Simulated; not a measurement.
# ZrH₄ (singlet): PBE, revPBE, r2SCAN, PBE0, B3LYP, wB97M-V over vertical spin and charge gaps and displaced geometries, def2-SVP, part 2 of 3

Earlier steps stand in the parts before.

### Step 13. r2SCAN, displaced geometry v2

File in.yaml:

```yaml
crystal:
  periodic: [false, false, false]
  atoms:
    - {symbol: Zr, position_ang: [0.003878, 0.002047, 0.000472]}
    - {symbol: H, position_ang: [0.901988, 1.076725, 1.076408]}
    - {symbol: H, position_ang: [-1.151154, -1.084114, 1.068625]}
    - {symbol: H, position_ang: [-1.063574, 0.985507, -1.046434]}
    - {symbol: H, position_ang: [0.961775, -1.163379, -1.141330]}
basis:
  gaussian: {orbitals: def2-SVP}
hamiltonian: {xc: {name: r2SCAN}}
output: {forces: true}
```

Started as:

```console
$ dft run in.yaml --threads 1 --pin off --events-out ev --progress --plain --max-ram 2393MiB
```

Log, shortened:

```text
Functional definition: r2SCAN
  name "r2SCAN"
  cite "Furness, Kaplan, Ning, Perdew & Sun, J. Phys. Chem. Lett. 11, 8208 (2020) doi:10.1021/acs.jpclett.0c02405"
  cite "Furness, Kaplan, Ning, Perdew & Sun, J. Phys. Chem. Lett. 11, 9248 (2020) doi:10.1021/acs.jpclett.0c03077"
  parent r2scan
[...]
510 factors; their error is unknown
[...]
Atom 1 at     0.901988     1.076725     1.076408 Å, force     0.708847     0.581108     0.552525 eV/Å
Atom 2 at    -1.151154    -1.084114     1.068625 Å, force     0.389295     0.355733    -0.306527 eV/Å
Atom 3 at    -1.063574     0.985507    -1.046434 Å, force    -0.360438     0.417793    -0.376759 eV/Å
Atom 4 at     0.961775    -1.163379    -1.141330 Å, force     0.003685     0.328983     0.312339 eV/Å
Dipole moment:     0.119982     0.106290     0.015882 e Å
```

Run time: 2.5 s. Hardware: 1 thread of Arm Neoverse V1, shared host.

From charge 0, singlet: +2.8 kcal/mol.

### Step 14. PBE0, charge 0, singlet

File in.yaml:

```yaml
crystal:
  periodic: [false, false, false]
  atoms:
    - {symbol: Zr, position_ang: [0.000000, 0.000000, 0.000000]}
    - {symbol: H, position_ang: [1.062984, 1.066304, 1.064342]}
    - {symbol: H, position_ang: [-1.066778, -1.062111, 1.064739]}
    - {symbol: H, position_ang: [-1.062307, 1.062780, -1.068534]}
    - {symbol: H, position_ang: [1.066101, -1.066973, -1.060547]}
basis:
  gaussian: {orbitals: def2-SVP}
hamiltonian: {xc: {name: PBE0}}
output: {orbitals: {seedname: orbitals}}
```

Launched as before.

Log, shortened:

```text
Functional definition: PBE0
  name "PBE0"
  cite "Adamo & Barone, J. Chem. Phys. 110, 6158 (1999) doi:10.1063/1.478522"
  cite "Perdew, Burke & Ernzerhof, Phys. Rev. Lett. 77, 3865 (1996) doi:10.1103/PhysRevLett.77.3865"
  parent pbe
[...]
585 factors; their error is unknown
[...]
mean field -1341.97465728 eV, -49.3166590320 hartree, gradient 4.2e-6 eV, S^2 0.000000; 0 other end points of the search recorded, 0 dependent functions left out
reference -1341.97471362 eV, -49.3166611024 hartree; 8, 8 occupied and 43, 43 virtual orbitals, 585 factors
Total energy: -1341.97471362 eV, -49.3166611024 hartree
```

Wall time 1.1 s (1 thread of Arm Neoverse V1, shared host).

### Step 15. PBE0, charge 0, triplet

Edit in.yaml of step 14 so:

```diff
@@ -10,3 +10,4 @@
   gaussian: {orbitals: def2-SVP}
+magnetization: {spin_polarized: true, initial_magnetization: 2}
 hamiltonian: {xc: {name: PBE0}}
-output: {orbitals: {seedname: orbitals}}
+output: {forces: true, orbitals: {seedname: orbitals}}
```

The command is unchanged.

Log, shortened:

```text
Functional definition: PBE0
  name "PBE0"
  cite "Adamo & Barone, J. Chem. Phys. 110, 6158 (1999) doi:10.1063/1.478522"
  cite "Perdew, Burke & Ernzerhof, Phys. Rev. Lett. 77, 3865 (1996) doi:10.1103/PhysRevLett.77.3865"
  parent pbe
[...]
542 factors; integrals over basis functions are off by at most 7.8e-4 eV
[...]
mean field -1338.32542024 eV, -49.1825520441 hartree, gradient 1.9e-6 eV, S^2 2.009561; 10 other end points of the search recorded, 0 dependent functions left out
[...]
WARN: the results are in doubt because the forces break the atoms' symmetry
[...]
Atom 1 at     1.062984     1.066304     1.064342 Å, force     0.318828     0.669139     0.318436 eV/Å
Atom 2 at    -1.066778    -1.062111     1.064739 Å, force    -0.319965    -0.667882     0.319931 eV/Å
Atom 3 at    -1.062307     1.062780    -1.068534 Å, force    -0.318404     0.668083    -0.321069 eV/Å
Atom 4 at     1.066101    -1.066973    -1.060547 Å, force     0.319541    -0.669341    -0.317299 eV/Å
Dipole moment:    -0.000000     0.000000     0.000000 e Å
In doubt: the forces break the atoms' symmetry
```

Run time: 16 s. Hardware: 1 thread of Arm Neoverse V1, shared host.

From the report: ⟨S²⟩ of the determinant 2.010 (pure triplet: 2.00). Mind the lines of doubt at the end of the log.

From charge 0, singlet: +84.2 kcal/mol.

Orbitals, density, ELF and potential are computed afterwards from the orbital file.

Frontier orbitals at PBE0/def2-SVP (alpha spin), with the share of their density that lies nearest to each atom:

```
orbital  energy (eV)                              lies on
 HOMO-1        -8.92  4 H atoms about 22 % each; Zr1 14 %
   HOMO        -4.85  Zr1 59 %; 4 H atoms about 10 % each
   LUMO        -2.21  Zr1 54 %; 4 H atoms about 11 % each
```

ELF in a plane through or near 3 of the atoms.

Ten even steps from ' ' (0.00) to '@' (1.00):
```
                                                        
                                                        
              ......                ......              
          ::**%%%%##==::........::==**%%%%++::          
        ==%%@@@@@@@@%%++::::::::++%%@@@@@@@@%%==        
      ::##@@@@@@@@@@@@**--::::--**@@@@@@@@@@@@##::      
      ==@@@@@@@@@@@@@@**::::::::**@@@@@@@@@@@@@@==      
      ==@@@@@@@@@@@@@@==::====::==%%@@@@@@@@@@@@==      
      --%%@@@@@@@@@@++--**%%%%**--++@@@@@@@@@@%%--      
      ..==##%%%%##==--####....####--==##@@%%##==..      
        ::==**++--..==%%##    %%%%==::--++++==::        
            ..      ..++%%%%%%%%++..      ..            
                      ..--====--..                      
                        ..::::..                        
                      ....::::....                      
                      ....::::....                      
                        ........                        
                                                        
                                                        
                                                        
```
The map spans 8.2 Å across and 7.3 Å up, centred on the molecule. Atoms in the plane (x, y in Å): Zr1 (0.0, 0.0), H2 (1.5, 1.1), H3 (-1.5, 1.1).

On the surface of density 0.002 e/bohr³ the electrostatic potential runs from -0.31 to 3.22 V.

The spin density lies nearest to Zr1 34 %; 4 H atoms about 16 % each.

### Step 16. PBE0, charge 1, doublet

Edit in.yaml of step 15 so:

```diff
@@ -10,4 +10,5 @@
   gaussian: {orbitals: def2-SVP}
-magnetization: {spin_polarized: true, initial_magnetization: 2}
+total_charge: 1
+magnetization: {spin_polarized: true, initial_magnetization: 1}
 hamiltonian: {xc: {name: PBE0}}
-output: {forces: true, orbitals: {seedname: orbitals}}
+output: {orbitals: {seedname: orbitals}}
```

The command is unchanged.

Log, shortened:

```text
Functional definition: PBE0
  name "PBE0"
  cite "Adamo & Barone, J. Chem. Phys. 110, 6158 (1999) doi:10.1063/1.478522"
  cite "Perdew, Burke & Ernzerhof, Phys. Rev. Lett. 77, 3865 (1996) doi:10.1103/PhysRevLett.77.3865"
  parent pbe
[...]
585 factors; their error is unknown
[...]
mean field -1331.27611107 eV, -48.9234947103 hartree, gradient 7.6e-6 eV, S^2 0.770606; 14 other end points of the search recorded, 0 dependent functions left out
reference -1331.27614953 eV, -48.9234961237 hartree; 8, 7 occupied and 43, 44 virtual orbitals, 585 factors
Total energy: -1331.27614953 eV, -48.9234961237 hartree
```

Run time: 19 s. Hardware: 1 thread of Arm Neoverse V1, shared host.

From the report: ⟨S²⟩ of the determinant 0.771 (pure doublet: 0.75).

From charge 0, singlet: +246.7 kcal/mol.

### Step 17. PBE0, displaced geometry v1

File in.yaml:

```yaml
crystal:
  periodic: [false, false, false]
  atoms:
    - {symbol: Zr, position_ang: [0.001136, -0.000041, 0.001739]}
    - {symbol: H, position_ang: [1.063287, 1.050120, 1.054928]}
    - {symbol: H, position_ang: [-1.018511, -1.018985, 1.012712]}
    - {symbol: H, position_ang: [-1.116817, 1.043092, -1.090759]}
    - {symbol: H, position_ang: [0.969207, -1.070482, -1.134261]}
basis:
  gaussian: {orbitals: def2-SVP}
hamiltonian: {xc: {name: PBE0}}
output: {orbitals: {seedname: orbitals}}
```

Same command.

Log, shortened:

```text
Functional definition: PBE0
  name "PBE0"
  cite "Adamo & Barone, J. Chem. Phys. 110, 6158 (1999) doi:10.1063/1.478522"
  cite "Perdew, Burke & Ernzerhof, Phys. Rev. Lett. 77, 3865 (1996) doi:10.1103/PhysRevLett.77.3865"
  parent pbe
[...]
585 factors; their error is unknown
[...]
mean field -1341.91799478 eV, -49.3145767236 hartree, gradient 2.8e-5 eV, S^2 0.000000; 0 other end points of the search recorded, 0 dependent functions left out
reference -1341.91805123 eV, -49.3145787979 hartree; 8, 8 occupied and 43, 43 virtual orbitals, 585 factors
Total energy: -1341.91805123 eV, -49.3145787979 hartree
```

It took 1.1 s on 1 thread of Arm Neoverse V1, shared host.

From charge 0, singlet: +1.3 kcal/mol.

### Step 18. PBE0, displaced geometry v2

File in.yaml:

```yaml
crystal:
  periodic: [false, false, false]
  atoms:
    - {symbol: Zr, position_ang: [0.003878, 0.002047, 0.000472]}
    - {symbol: H, position_ang: [0.901988, 1.076725, 1.076408]}
    - {symbol: H, position_ang: [-1.151154, -1.084114, 1.068625]}
    - {symbol: H, position_ang: [-1.063574, 0.985507, -1.046434]}
    - {symbol: H, position_ang: [0.961775, -1.163379, -1.141330]}
basis:
  gaussian: {orbitals: def2-SVP}
hamiltonian: {xc: {name: PBE0}}
output: {forces: true, orbitals: {seedname: orbitals}}
```

The command is unchanged.

Log, shortened:

```text
Functional definition: PBE0
  name "PBE0"
  cite "Adamo & Barone, J. Chem. Phys. 110, 6158 (1999) doi:10.1063/1.478522"
  cite "Perdew, Burke & Ernzerhof, Phys. Rev. Lett. 77, 3865 (1996) doi:10.1103/PhysRevLett.77.3865"
  parent pbe
[...]
542 factors; integrals over basis functions are off by at most 6.8e-4 eV
[...]
Atom 1 at     0.901988     1.076725     1.076408 Å, force     0.679793     0.551519     0.521564 eV/Å
Atom 2 at    -1.151154    -1.084114     1.068625 Å, force     0.415968     0.382587    -0.331134 eV/Å
Atom 3 at    -1.063574     0.985507    -1.046434 Å, force    -0.327275     0.388271    -0.344202 eV/Å
Atom 4 at     0.961775    -1.163379    -1.141330 Å, force    -0.019460     0.355572     0.336429 eV/Å
Dipole moment:     0.121007     0.109875     0.016096 e Å
```

It took 1.4 s on 1 thread of Arm Neoverse V1, shared host.

From charge 0, singlet: +2.8 kcal/mol.

Orbitals, density, ELF and potential are computed afterwards from the orbital file.

Frontier orbitals at PBE0/def2-SVP, with the share of their density that lies nearest to each atom:

| orbital | energy (eV) | lies on |
| --- | --- | --- |
| HOMO | -8.26 | H5 49 %; H3 28 %; Zr1 18 % |
| LUMO | -2.41 | Zr1 60 %; H2, H3, H4 about 11 % each; H5 8 % |

ELF in a plane through or near 2 of the atoms.

Values, 10 rows by 14 columns:
```
0.00 0.00 0.00 0.00 0.00 0.00 0.00 0.00 0.00 0.00 0.00 0.00 0.00 0.00
0.00 0.00 0.00 0.00 0.00 0.00 0.00 0.00 0.00 0.00 0.00 0.00 0.00 0.00
0.00 0.00 0.00 0.00 0.01 0.00 0.01 0.01 0.02 0.06 0.03 0.00 0.00 0.00
0.00 0.00 0.13 0.60 0.50 0.08 0.02 0.02 0.16 0.63 0.72 0.18 0.00 0.00
0.00 0.02 0.89 1.00 0.99 0.35 0.77 0.85 0.20 0.65 0.85 0.44 0.01 0.00
0.00 0.02 0.90 1.00 0.96 0.30 0.84 0.63 0.55 0.03 0.07 0.03 0.00 0.00
0.00 0.00 0.13 0.51 0.17 0.02 0.25 0.71 0.83 0.52 0.08 0.00 0.00 0.00
0.00 0.00 0.00 0.00 0.01 0.31 1.00 1.00 1.00 1.00 0.64 0.00 0.00 0.00
0.00 0.00 0.00 0.00 0.00 0.10 0.87 0.99 0.97 0.66 0.03 0.00 0.00 0.00
0.00 0.00 0.00 0.00 0.00 0.00 0.00 0.02 0.01 0.00 0.00 0.00 0.00 0.00
```
The map spans 8.7 Å across and 8.8 Å up, centred on the molecule. Atoms in the plane (x, y in Å): Zr1 (0.0, 0.1), H3 (0.4, -1.8).

On the surface of density 0.002 e/bohr³ the electrostatic potential runs from -0.61 to 3.55 V.

### Step 19. B3LYP, charge 0, singlet

File in.yaml:

```yaml
crystal:
  periodic: [false, false, false]
  atoms:
    - {symbol: Zr, position_ang: [0.000000, 0.000000, 0.000000]}
    - {symbol: H, position_ang: [1.062984, 1.066304, 1.064342]}
    - {symbol: H, position_ang: [-1.066778, -1.062111, 1.064739]}
    - {symbol: H, position_ang: [-1.062307, 1.062780, -1.068534]}
    - {symbol: H, position_ang: [1.066101, -1.066973, -1.060547]}
basis:
  gaussian: {orbitals: def2-SVP}
hamiltonian: {xc: {name: B3LYP}}
```

Launched as before.

Log, shortened:

```text
Functional definition: B3LYP
  name "B3LYP"
  cite "Stephens, Devlin, Chabalowski & Frisch, J. Phys. Chem. 98, 11623 (1994) doi:10.1021/j100096a001"
  cite "Becke, Phys. Rev. A 38, 3098 (1988) doi:10.1103/PhysRevA.38.3098"
  cite "Lee, Yang & Parr, Phys. Rev. B 37, 785 (1988) doi:10.1103/PhysRevB.37.785"
  cite "Vosko, Wilk & Nusair, Can. J. Phys. 58, 1200 (1980) doi:10.1139/p80-159"
[...]
554 factors; their error is unknown
[...]
mean field -1343.40639383 eV, -49.3692743799 hartree, gradient 6.0e-5 eV, S^2 0.000000; 0 other end points of the search recorded, 0 dependent functions left out
reference -1343.40669118 eV, -49.3692853070 hartree; 8, 8 occupied and 43, 43 virtual orbitals, 554 factors
Total energy: -1343.40669118 eV, -49.3692853070 hartree
```

Run time: 1.1 s. Hardware: 1 thread of Arm Neoverse V1, shared host.

### Step 20. B3LYP, charge 0, triplet

Edit in.yaml of step 19 so:

```diff
@@ -10,2 +10,3 @@
   gaussian: {orbitals: def2-SVP}
+magnetization: {spin_polarized: true, initial_magnetization: 2}
 hamiltonian: {xc: {name: B3LYP}}
```

Same command.

Log, shortened:

```text
Functional definition: B3LYP
  name "B3LYP"
  cite "Stephens, Devlin, Chabalowski & Frisch, J. Phys. Chem. 98, 11623 (1994) doi:10.1021/j100096a001"
  cite "Becke, Phys. Rev. A 38, 3098 (1988) doi:10.1103/PhysRevA.38.3098"
  cite "Lee, Yang & Parr, Phys. Rev. B 37, 785 (1988) doi:10.1103/PhysRevB.37.785"
  cite "Vosko, Wilk & Nusair, Can. J. Phys. 58, 1200 (1980) doi:10.1139/p80-159"
[...]
554 factors; their error is unknown
[...]
mean field -1339.74675827 eV, -49.2347852534 hartree, gradient 8.4e-6 eV, S^2 2.008594; 14 other end points of the search recorded, 0 dependent functions left out
reference -1339.74705569 eV, -49.2347961835 hartree; 9, 7 occupied and 42, 44 virtual orbitals, 554 factors
Total energy: -1339.74705569 eV, -49.2347961835 hartree
```

Wall time 29 s (1 thread of Arm Neoverse V1, shared host).

From the report: ⟨S²⟩ of the determinant 2.009 (pure triplet: 2.00).

From charge 0, singlet: +84.4 kcal/mol.

### Step 21. B3LYP, charge 1, doublet

Edit in.yaml of step 20 so:

```diff
@@ -10,3 +10,4 @@
   gaussian: {orbitals: def2-SVP}
-magnetization: {spin_polarized: true, initial_magnetization: 2}
+total_charge: 1
+magnetization: {spin_polarized: true, initial_magnetization: 1}
 hamiltonian: {xc: {name: B3LYP}}
```

Same command.

Log, shortened:

```text
Functional definition: B3LYP
  name "B3LYP"
  cite "Stephens, Devlin, Chabalowski & Frisch, J. Phys. Chem. 98, 11623 (1994) doi:10.1021/j100096a001"
  cite "Becke, Phys. Rev. A 38, 3098 (1988) doi:10.1103/PhysRevA.38.3098"
  cite "Lee, Yang & Parr, Phys. Rev. B 37, 785 (1988) doi:10.1103/PhysRevB.37.785"
  cite "Vosko, Wilk & Nusair, Can. J. Phys. 58, 1200 (1980) doi:10.1139/p80-159"
[...]
554 factors; their error is unknown
[...]
mean field -1332.70016946 eV, -48.9758278909 hartree, gradient 2.1e-5 eV, S^2 0.768024; 14 other end points of the search recorded, 0 dependent functions left out
reference -1332.70043679 eV, -48.9758377154 hartree; 8, 7 occupied and 43, 44 virtual orbitals, 554 factors
Total energy: -1332.70043679 eV, -48.9758377154 hartree
```

It took 20 s on 1 thread of Arm Neoverse V1, shared host.

From the report: ⟨S²⟩ of the determinant 0.768 (pure doublet: 0.75).

From charge 0, singlet: +246.9 kcal/mol.

[end of part 2 of 3]
